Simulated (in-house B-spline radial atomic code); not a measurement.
# Lr²⁺: highest level by several methods

In exact Kohn-Sham theory the highest occupied level equals minus the energy to remove an electron. How near do common methods come for Lr²⁺?

The numbers are computed with in-house B-spline radial atomic code version 1 (scalar-relativistic (X2C), several functionals, spin-polarised; spherical all-electron atom at the radial basis limit), except any that are marked as measured or tabulated.

## (1) What is computed

| Item | Value |
| --- | --- |
| element | lawrencium (Z = 103) |
| charge | +2 |
| electrons | 101 |
| configuration | [Rn] 5f14 7s1 |
| nucleus | Fermi, rms radius 5.947 fm |

The outer shells:

[Rn] 5f14 7s1
```
[Rn] core
5f [↑↓][↑↓][↑↓][↑↓][↑↓][↑↓][↑↓]
7s [↑ ]
```

Where spins are not typed, each open shell is filled with up spins first.

## (2) BP86

Settings of the run:

```ini
Z = 103
electrons = 101.0
configuration = [Rn] 5f14 7s1
hamiltonian = x2c
method = b88,p86
spin_polarised = True
nucleus = fermi
rms_radius = 5.946506266393366
mass_number = 266
atomic_mass = 266.119874
speed_of_light = 137.035999084
```

Main fields of the result record, rounded:

```text
{
  "status": "converged",
  "scf [iteration, energy, orbital gradient]": [
    [1, -37555.0377828, 2.3],
    [2, -37557.5053418, 0.295],
    [3, -37558.5010917, 0.0793],
    [4, -37558.6537155, 0.0391],
    [5, -37558.5958845, 0.0489],
    [6, -37558.6662819, 0.0208],
    [7, -37558.6814194, 0.00228],
    [8, -37558.6816049, 7.6e-05],
    [9, -37558.681605, 3.05e-06],
    [10, -37558.681605, 1.7e-07]
  ],
  "energy [hartree]": {"total": -37558.6816051, "kinetic": 49509.7440142, "nuclear": -100232.512191, "coulomb": 13773.4403366, "xc": -609.353764813},
  "orbitals [hartree, bohr; first row names the columns]": [
    ["name", "occ", "eps", "<r>", "<r^2>", "<1/r>", "r_max"],
    ["1s up", 1.0, -5621.0255, 0.010413, 0.00016095, 184.19, 0.0053571],
    ["1s down", 1.0, -5621.0248, 0.010413, 0.00016095, 184.19, 0.0053571],
    ["2s up", 1.0, -1099.5019, 0.046736, 0.0026681, 45.048, 0.039892],
    ["2s down", 1.0, -1099.5016, 0.046736, 0.0026681, 45.048, 0.039892],
    ["2p up", 3.0, -881.98433, 0.045274, 0.0025379, 29.023, 0.034572],
    ["2p down", 3.0, -881.9841, 0.045274, 0.0025379, 29.023, 0.034572],
    ["3s up", 1.0, -287.73465, 0.12328, 0.017577, 15.481, 0.11492],
    ["3s down", 1.0, -287.73453, 0.12328, 0.017577, 15.481, 0.11492],
    ["3p up", 3.0, -228.60919, 0.12956, 0.019618, 11.324, 0.1197],
    ["3p down", 3.0, -228.6091, 0.12956, 0.019618, 11.324, 0.1197],
    ["3d up", 5.0, -181.57845, 0.12001, 0.016833, 9.9792, 0.099017],
    ["3d down", 5.0, -181.57834, 0.12001, 0.016833, 9.9792, 0.099017],
    ["4s up", 1.0, -78.358061, 0.26562, 0.079858, 6.4494, 0.25501],
    ["4s down", 1.0, -78.357792, 0.26562, 0.079858, 6.4494, 0.25501],
    ["4p up", 3.0, -59.01602, 0.28966, 0.095458, 5.0362, 0.27648],
    ["4p down", 3.0, -59.015702, 0.28965, 0.095458, 5.0362, 0.27648],
    ["4d up", 5.0, -41.337571, 0.30127, 0.1044, 4.422, 0.28065],
    ["4d down", 5.0, -41.33722, 0.30127, 0.1044, 4.422, 0.28065],
    ["5s up", 1.0, -18.77695, 0.53609, 0.32164, 2.8814, 0.51564],
    ["5s down", 1.0, -18.776723, 0.53609, 0.32164, 2.8814, 0.51564],
    ["5p up", 3.0, -12.471157, 0.60715, 0.41414, 2.307, 0.57653],
    ["5p down", 3.0, -12.470936, 0.60714, 0.41411, 2.3071, 0.57653],
    ["4f up", 7.0, -24.499859, 0.29005, 0.09747, 4.0564, 0.23873],
    ["4f down", 7.0, -24.499572, 0.29005, 0.09747, 4.0564, 0.23873],
    ["5d up", 5.0, -6.3853933, 0.703, 0.56148, 1.908, 0.64428],
    ["5d down", 5.0, -6.3849012, 0.70297, 0.56142, 1.9081, 0.64426],
    ["6s up", 1.0, -3.18397, 1.1761, 1.5468, 1.1751, 1.0743],
    ["6s down", 1.0, -3.181818, 1.1751, 1.5436, 1.1759, 1.0743],
    ["6p up", 3.0, -1.7223538, 1.4899, 2.5019, 0.87349, 1.3077],
    ["6p down", 3.0, -1.7155474, 1.4826, 2.4746, 0.87736, 1.3064],
    ["5f up", 7.0, -1.0340464, 0.99039, 1.194, 1.3461, 0.76404],
    ["5f down", 7.0, -1.0318724, 0.98687, 1.1823, 1.3488, 0.76382],
    ["7s up", 1.0, -0.68857146, 2.9779, 9.8663, 0.42511, 2.6782]
  ],
  "sum_r [bohr^k]": {"-1": 1041.021, "1": 51.78473, "2": 56.74617},
  "radius_at_0.001 [bohr]": 4.018,
  "radius_enclosing [bohr]": {"0.5": 0.312, "0.9": 1.184, "0.99": 2.517},
  "slater [hartree]": {
    "F0(5f up,5f up)": 0.92158,
    "F2(5f up,5f up)": 0.45534,
    "F4(5f up,5f up)": 0.29743,
    "F6(5f up,5f up)": 0.21856,
    "F0(5f up,5f down)": 0.92286,
    "F2(5f up,5f down)": 0.45623,
    "F4(5f up,5f down)": 0.29807,
    "F6(5f up,5f down)": 0.21905,
    "F0(5f up,7s up)": 0.38146,
    "G3(5f up,7s up)": 0.020727,
    "F0(5f down,5f down)": 0.92415,
    "F2(5f down,5f down)": 0.45712,
    "F4(5f down,5f down)": 0.29872,
    "F6(5f down,5f down)": 0.21955,
    "F0(5f down,7s up)": 0.38157,
    "F0(7s up,7s up)": 0.30234
  }
}
```

Run time: 0.34 s. Hardware: 1 thread, shared host.

radius_at_0.001 is where the density falls to 0.001 electrons per bohr³.

Radial density 4πr²n(r) and radial functions P(r) = rR(r):

```tsv
r (bohr)	4πr²n	5f down	7s up
0.00156	101.4	0.0000	0.0609
0.00248	137.2	0.0000	0.0684
0.00395	166.0	0.0000	0.0696
0.00628	170.5	0.0001	0.0576
0.00998	146.5	0.0003	0.0246
0.0159	135.7	0.0016	-0.0301
0.0252	184.4	0.0073	-0.0795
0.0401	204.7	0.0312	-0.0609
0.0637	163.9	0.1113	0.0557
0.101	206.1	0.3043	0.1054
0.161	137.9	0.5550	-0.0873
0.256	154.3	0.4616	-0.0955
0.407	65.77	-0.2983	0.2107
0.646	54.53	-1.0334	-0.0645
1.03	25.61	-0.9418	-0.3229
1.63	8.410	-0.4665	0.2364
2.60	1.253	-0.1341	0.6865
4.13	0.1754	-0.0194	0.4051
6.56	0.003985	-0.0009	0.0630
10.4	2.933e-06	0.0000	0.0017
```

On the record's full grid the radial density has clear maxima near r = 0.0050, 0.032, 0.10, 0.26 bohr.

X-ray form factor of the spherical density:

```tsv
sinθ/λ (1/Å)	f (electrons)
0	101.000
0.1	97.178
0.2	88.555
0.3	78.897
0.4	70.030
0.6	56.468
0.8	47.218
1	40.528
1.4	31.166
1.8	24.286
2.5	16.577
4	10.715
6	6.208
```

## (3) LDA (VWN5)

Changes to the settings of step 2:

```diff
@@ -4,3 +4,3 @@
 hamiltonian = x2c
-method = b88,p86
+method = lda,vwn
 spin_polarised = True
```

Results of the run:

```text
{
  "status": "converged",
  "scf [iteration, energy, orbital gradient]": [
    [1, -37529.9359483, 2.37],
    [2, -37532.4435307, 0.303],
    [3, -37533.4848382, 0.0815],
    [4, -37533.6490276, 0.0409],
    [5, -37533.5824322, 0.0524],
    [6, -37533.6636939, 0.0216],
    [7, -37533.6800627, 0.0024],
    [8, -37533.6802669, 9.27e-05],
    [9, -37533.6802671, 3.44e-06],
    [10, -37533.6802671, 1.98e-07]
  ],
  "energy [hartree]": {"total": -37533.6802671, "kinetic": 49440.5687613, "nuclear": -100161.112938, "coulomb": 13770.9549498, "xc": -584.091040001},
  "orbitals [hartree, bohr; first row names the columns]": [
    ["name", "occ", "eps", "<r>"],
    ["1s up", 1.0, -5615.2843, 0.010424],
    ["1s down", 1.0, -5615.2834, 0.010424],
    ["2s up", 1.0, -1098.4377, 0.046776],
    ["2s down", 1.0, -1098.4373, 0.046776],
    ["2p up", 3.0, -881.72299, 0.045287],
    ["2p down", 3.0, -881.72274, 0.045287],
    ["3s up", 1.0, -287.44284, 0.12338],
    ["3s down", 1.0, -287.44269, 0.12338],
    ["3p up", 3.0, -228.53751, 0.12961],
    ["3p down", 3.0, -228.53738, 0.12961],
    ["3d up", 5.0, -181.57584, 0.12003],
    ["3d down", 5.0, -181.5757, 0.12003],
    ["4s up", 1.0, -78.244878, 0.26584],
    ["4s down", 1.0, -78.244604, 0.26584],
    ["4p up", 3.0, -58.969828, 0.28988],
    ["4p down", 3.0, -58.969518, 0.28988],
    ["4d up", 5.0, -41.330893, 0.30144],
    ["4d down", 5.0, -41.330562, 0.30144],
    ["5s up", 1.0, -18.776933, 0.53583],
    ["5s down", 1.0, -18.776605, 0.53582],
    ["5p up", 3.0, -12.467093, 0.60696],
    ["5p down", 3.0, -12.466704, 0.60695],
    ["4f up", 7.0, -24.513866, 0.29012],
    ["4f down", 7.0, -24.513584, 0.29012],
    ["5d up", 5.0, -6.3843373, 0.703],
    ["5d down", 5.0, -6.3837083, 0.70297],
    ["6s up", 1.0, -3.1932484, 1.1759],
    ["6s down", 1.0, -3.1909996, 1.1749],
    ["6p up", 3.0, -1.7307002, 1.4894],
    ["6p down", 3.0, -1.7242762, 1.4831],
    ["5f up", 7.0, -1.0394897, 0.99086],
    ["5f down", 7.0, -1.0373094, 0.98772],
    ["7s up", 1.0, -0.69374811, 2.9699]
  ],
  "sum_r [bohr^k]": {"-1": 1040.127, "1": 51.78951, "2": 56.72877}
}
```

Run time: 0.3 s. Hardware: 1 thread, shared host.

## (4) SCAN

Changes to the settings of step 3:

```diff
@@ -4,3 +4,3 @@
 hamiltonian = x2c
-method = lda,vwn
+method = scan,scan
 spin_polarised = True
```

Results of the run:

```text
{
  "status": "converged",
  "scf [iteration, energy, orbital gradient]": [
    [1, -37554.7856022, 0.531],
    [2, -37526.706857, 0.432],
    [3, -37548.5017567, 0.438],
    [4, -37554.5259169, 0.123],
    [5, -37554.3425121, 0.13],
    [6, -37554.7840522, 0.0324],
    [7, -37554.8221327, 0.00563],
    [8, -37554.822636, 0.00159],
    [9, -37554.8226597, 0.00019],
    [10, -37554.82266, 3.55e-05],
    [11, -37554.82266, 4.59e-06],
    [12, -37554.82266, 7.3e-07]
  ],
  "energy [hartree]": {"total": -37554.82266, "kinetic": 49491.8521028, "nuclear": -100213.31198, "coulomb": 13772.1252, "xc": -605.487982746},
  "orbitals [hartree, bohr; first row names the columns]": [
    ["name", "occ", "eps", "<r>"],
    ["1s up", 1.0, -5625.4265, 0.010415],
    ["1s down", 1.0, -5625.4255, 0.010415],
    ["2s up", 1.0, -1101.7913, 0.046724],
    ["2s down", 1.0, -1101.7909, 0.046724],
    ["2p up", 3.0, -883.65928, 0.045276],
    ["2p down", 3.0, -883.65894, 0.045276],
    ["3s up", 1.0, -288.98612, 0.12322],
    ["3s down", 1.0, -288.98604, 0.12322],
    ["3p up", 3.0, -229.52071, 0.12953],
    ["3p down", 3.0, -229.52066, 0.12953],
    ["3d up", 5.0, -182.14745, 0.12007],
    ["3d down", 5.0, -182.14728, 0.12007],
    ["4s up", 1.0, -79.051757, 0.26555],
    ["4s down", 1.0, -79.051598, 0.26555],
    ["4p up", 3.0, -59.551593, 0.28938],
    ["4p down", 3.0, -59.551375, 0.28938],
    ["4d up", 5.0, -41.658146, 0.30117],
    ["4d down", 5.0, -41.657751, 0.30117],
    ["5s up", 1.0, -18.969042, 0.53707],
    ["5s down", 1.0, -18.971056, 0.5371],
    ["5p up", 3.0, -12.639561, 0.60677],
    ["5p down", 3.0, -12.64168, 0.60675],
    ["4f up", 7.0, -24.651937, 0.29018],
    ["4f down", 7.0, -24.651483, 0.29017],
    ["5d up", 5.0, -6.465696, 0.70134],
    ["5d down", 5.0, -6.466586, 0.70127],
    ["6s up", 1.0, -3.1658259, 1.1865],
    ["6s down", 1.0, -3.1603711, 1.1836],
    ["6p up", 3.0, -1.7343381, 1.5027],
    ["6p down", 3.0, -1.7204076, 1.49],
    ["5f up", 7.0, -1.0375324, 0.98916],
    ["5f down", 7.0, -1.0359371, 0.98539],
    ["7s up", 1.0, -0.69248358, 2.972]
  ],
  "sum_r [bohr^k]": {"-1": 1040.762, "1": 51.82173, "2": 56.88689}
}
```

Wall time 0.64 s (1 thread, shared host).

Meta-GGA runs start from a PBE run whose iterations are not counted.

## (5) CAM-B3LYP

Changes to the settings of step 4:

```diff
@@ -4,3 +4,3 @@
 hamiltonian = x2c
-method = scan,scan
+method = camb3lyp
 spin_polarised = True
```

Results of the run:

```text
{
  "status": "converged",
  "scf [iteration, energy, orbital gradient]": [
    [1, -37552.2588282, 2.3],
    [2, -37554.9480671, 0.278],
    [3, -37555.8188205, 0.0785],
    [4, -37555.8882962, 0.036],
    [5, -37555.8857025, 0.0159],
    [6, -37555.8894887, 0.0113],
    [7, -37555.8939216, 0.00152],
    [8, -37555.8939958, 2.39e-05],
    [9, -37555.8939958, 3.69e-06],
    [10, -37555.8939958, 5.55e-07]
  ],
  "energy [hartree]": {"total": -37555.8939958, "kinetic": 49500.2082811, "nuclear": -100223.737278, "coulomb": 13774.2040622, "exact_exchange": -121.252170437, "xc": -485.316891053},
  "orbitals [hartree, bohr; first row names the columns]": [
    ["name", "occ", "eps", "<r>"],
    ["1s up", 1.0, -5628.4435, 0.010412],
    ["1s down", 1.0, -5628.4425, 0.010412],
    ["2s up", 1.0, -1102.4626, 0.046732],
    ["2s down", 1.0, -1102.462, 0.046732],
    ["2p up", 3.0, -884.40246, 0.045276],
    ["2p down", 3.0, -884.40219, 0.045276],
    ["3s up", 1.0, -289.24299, 0.12326],
    ["3s down", 1.0, -289.24252, 0.12326],
    ["3p up", 3.0, -229.87248, 0.12955],
    ["3p down", 3.0, -229.87225, 0.12955],
    ["3d up", 5.0, -182.61693, 0.12003],
    ["3d down", 5.0, -182.61674, 0.12003],
    ["4s up", 1.0, -79.180756, 0.26561],
    ["4s down", 1.0, -79.180024, 0.26561],
    ["4p up", 3.0, -59.719903, 0.28953],
    ["4p down", 3.0, -59.719433, 0.28953],
    ["4d up", 5.0, -41.896204, 0.30111],
    ["4d down", 5.0, -41.895761, 0.30111],
    ["5s up", 1.0, -19.171842, 0.53679],
    ["5s down", 1.0, -19.17064, 0.53681],
    ["5p up", 3.0, -12.815235, 0.6077],
    ["5p down", 3.0, -12.81448, 0.60767],
    ["4f up", 7.0, -24.901533, 0.28991],
    ["4f down", 7.0, -24.901183, 0.28991],
    ["5d up", 5.0, -6.6437405, 0.70404],
    ["5d down", 5.0, -6.6428026, 0.704],
    ["6s up", 1.0, -3.3653265, 1.1801],
    ["6s down", 1.0, -3.3609486, 1.1807],
    ["6p up", 3.0, -1.84743, 1.4914],
    ["6p down", 3.0, -1.8407274, 1.4843],
    ["5f up", 7.0, -1.1734092, 0.98577],
    ["5f down", 7.0, -1.1716843, 0.98446],
    ["7s up", 1.0, -0.75400346, 3.0017]
  ],
  "sum_r [bohr^k]": {"-1": 1040.903, "1": 51.78952, "2": 56.85985}
}
```

It took 2.1 s on 1 thread, shared host.

## (6) LC-ωPBE

Changes to the settings of step 5:

```diff
@@ -4,3 +4,3 @@
 hamiltonian = x2c
-method = camb3lyp
+method = lc_wpbe
 spin_polarised = True
```

Results of the run:

```text
{
  "status": "converged",
  "scf [iteration, energy, orbital gradient]": [
    [1, -37551.1273823, 2.31],
    [2, -37553.8683867, 0.287],
    [3, -37554.7596456, 0.0817],
    [4, -37554.8193586, 0.0368],
    [5, -37554.8191666, 0.0141],
    [6, -37554.8211071, 0.00907],
    [7, -37554.8237897, 0.00142],
    [8, -37554.8238501, 8.09e-05],
    [9, -37554.8238502, 2.16e-05],
    [10, -37554.8238502, 1.84e-06],
    [11, -37554.8238502, 1e-07]
  ],
  "energy [hartree]": {"total": -37554.8238502, "kinetic": 49505.2612368, "nuclear": -100228.44907, "coulomb": 13773.8578565, "exact_exchange": -22.2088575924, "xc": -583.285015762},
  "orbitals [hartree, bohr; first row names the columns]": [
    ["name", "occ", "eps", "<r>"],
    ["1s up", 1.0, -5620.8712, 0.010412],
    ["1s down", 1.0, -5620.8705, 0.010412],
    ["2s up", 1.0, -1099.6111, 0.046736],
    ["2s down", 1.0, -1099.6108, 0.046736],
    ["2p up", 3.0, -882.0278, 0.045278],
    ["2p down", 3.0, -882.02759, 0.045278],
    ["3s up", 1.0, -287.91579, 0.12328],
    ["3s down", 1.0, -287.91565, 0.12328],
    ["3p up", 3.0, -228.77019, 0.12957],
    ["3p down", 3.0, -228.77007, 0.12957],
    ["3d up", 5.0, -181.74535, 0.12002],
    ["3d down", 5.0, -181.74522, 0.12002],
    ["4s up", 1.0, -78.562042, 0.26561],
    ["4s down", 1.0, -78.561765, 0.26561],
    ["4p up", 3.0, -59.212507, 0.28963],
    ["4p down", 3.0, -59.212175, 0.28963],
    ["4d up", 5.0, -41.53099, 0.30124],
    ["4d down", 5.0, -41.530618, 0.30124],
    ["5s up", 1.0, -18.972862, 0.53643],
    ["5s down", 1.0, -18.972584, 0.53643],
    ["5p up", 3.0, -12.675578, 0.60758],
    ["5p down", 3.0, -12.675222, 0.60756],
    ["4f up", 7.0, -24.691038, 0.29003],
    ["4f down", 7.0, -24.690721, 0.29003],
    ["5d up", 5.0, -6.5929882, 0.70402],
    ["5d down", 5.0, -6.5924019, 0.70398],
    ["6s up", 1.0, -3.393717, 1.1811],
    ["6s down", 1.0, -3.3911149, 1.1815],
    ["6p up", 3.0, -1.892264, 1.4921],
    ["6p down", 3.0, -1.8835607, 1.4801],
    ["5f up", 7.0, -1.215358, 0.98605],
    ["5f down", 7.0, -1.2135465, 0.98358],
    ["7s up", 1.0, -0.78816122, 2.9926]
  ],
  "sum_r [bohr^k]": {"-1": 1040.982, "1": 51.76923, "2": 56.76841}
}
```

Wall time 3 s (1 thread, shared host).

## (7) Results

| method | rung | total energy (hartree) | −ε highest (eV) | −ε less tabulated (eV) |
| --- | --- | --- | --- | --- |
| LDA (VWN5) | LDA | -37533.6803 | 18.878 (7s up) | -2.922 |
| BP86 | GGA | -37558.6816 | 18.737 (7s up) | -3.063 |
| SCAN | meta-GGA | -37554.8227 | 18.843 (7s up) | -2.957 |
| CAM-B3LYP | range-separated hybrid | -37555.8940 | 20.517 (7s up) | -1.283 |
| LC-ωPBE | range-separated hybrid | -37554.8239 | 21.447 (7s up) | -0.353 |

What this shows: The tabulated ionisation energy is 21.8 ± 0.04 eV (tabulated theoretical; NIST Atomic Spectra Database). LC-ωPBE comes nearest (-0.353 eV) and BP86 is farthest (-3.063 eV, 14 %). Mean absolute error by rung: LDA 2.92 eV, GGA 3.06 eV, meta-GGA 2.96 eV, range-separated hybrid 0.82 eV. Relativistic terms that these runs lack can be as large as the gaps between close methods, so the nearest may be so by luck. Spin-orbit coupling is left out. Every semilocal functional puts the level too high: its potential dies off too fast far from the nucleus, because each electron partly repels itself. A difference of total energies usually does far better than −ε.

What each method cost (CPU seconds, one thread, shared host; runs marked * also made radial tables):

| method | CPU time | miss (eV) |
| --- | --- | --- |
| LDA (VWN5)* | 0.3 s | -2.922 |
| BP86* | 0.34 s | -3.063 |
| SCAN | 0.63 s | -2.957 |
| CAM-B3LYP | 2.1 s | -1.283 |
| LC-ωPBE | 3 s | -0.353 |
